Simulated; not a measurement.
## Sn3Se: equation of state with LDA

The system is Sn3Se.

```xyz
4
Lattice="4.7419 0.0000 0.0000 0.0000 4.7419 0.0000 0.0000 0.0000 4.7419" Properties=species:S:1:pos:R:3 pbc="T T T"
Sn    2.3709    2.3709    0.0000
Sn    2.3709    0.0000    2.3709
Sn    0.0000    2.3709    2.3709
Se    0.0000    0.0000    0.0000
```

The cell comes from a database or a generator and needn't be the stable form of this composition.

```
Program             : unnamed code
Task                : equation of state
Functional          : LDA
Potentials or basis : all-electron LAPW, scalar-relativistic
Basis error allowed : 0.002 eV/atom
k mesh              : 6 × 6 × 6
Occupations         : fermi-dirac, width 0.05 eV
Spin                : no spin polarisation
```

| Property | Result |
| --- | --- |
| Equilibrium volume | 24.63 Å³/atom (rough: see the caveat) |
| Bulk modulus | 59 GPa (rough) |

Energy against volume, from the lowest point:
```tsv
volume (Å³/atom)	energy (meV/atom)
25.056	0.00
25.590	5.09
26.123	13.62
26.656	25.23
27.189	39.56
27.722	56.33
28.255	75.23
```

All runs of the series together: 54 s on 2 threads of Arm Neoverse V2 (shared host).

Caveat: the minimum lies near or beyond the end of the volumes run.
